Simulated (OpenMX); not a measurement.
Crystal: CoIr.

```xyz
2
Lattice="2.6746 0.0000 0.0000 -1.3373 2.3163 0.0000 0.0000 0.0000 4.1025" Properties=species:S:1:pos:R:3 pbc="T T T"
Ir    1.3373    0.7721    2.0513
Co    0.0000    0.0000    0.0000
```

The cell comes from a database or a generator and needn't be the stable form of this composition.

| Quantity | Value |
| --- | --- |
| Program | OpenMX 3.8.5 |
| Task | single point |
| Functional | PBE |
| Potentials or basis | OpenMX 2013 PBE set, Ir7.0-s3p2d2f1, Co6.0H-s3p2d2, grid cutoff 500 Ry |
| k mesh | 11 × 11 × 7 |
| Occupations | fermi-dirac, width 0.05 eV |
| Spin | collinear spin, ferromagnetic start |
| Starting moments | [0.6, 2.0] μB |

On this cell: pressure 9.3 GPa; largest force 0.007 eV/Å; net moment 1.91 μB per cell; site moments Ir +0.24; Co +1.67 μB; band gap on the k mesh none (metal or under the smearing width).

The same run follows on a disturbed copy (atoms moved at random, drawn with an rms of 0.05 Å):

```xyz
2
Lattice="2.6746 0.0000 0.0000 -1.3373 2.3163 0.0000 0.0000 0.0000 4.1025" Properties=species:S:1:pos:R:3 pbc="T T T"
Ir    1.3242    0.7746    2.0854
Co    0.0137    0.0357    0.0220
```

Q: What changes?

A: The energy (extrapolated to zero smearing) moves by +3.0 meV/atom; pressure 9.5 GPa; largest force 0.268 eV/Å; net moment 1.91 μB per cell; site moments Ir +0.24; Co +1.67 μB; band gap on the k mesh none (metal or under the smearing width).

Forces in eV/Å, atoms in the order of the input:
```
Ir   0.126  0.147 -0.186
Co  -0.143 -0.147  0.158
```

The forces don't sum to zero, so they hold noise of the program's grid.

Caveats: the basis of atomic orbitals isn't converged, which shifts pressures, moduli and gaps.

Of two timed runs behind this (PBE single point; inputs of 2 atoms), the shorter needed 10 min of wall time and the longer 11 min, on one thread of Intel Xeon Platinum 8488C (Sapphire Rapids). Launch command: `openmx CoIr.dat -nt 1 > CoIr.std`. The hosts were shared, so the times are rough.
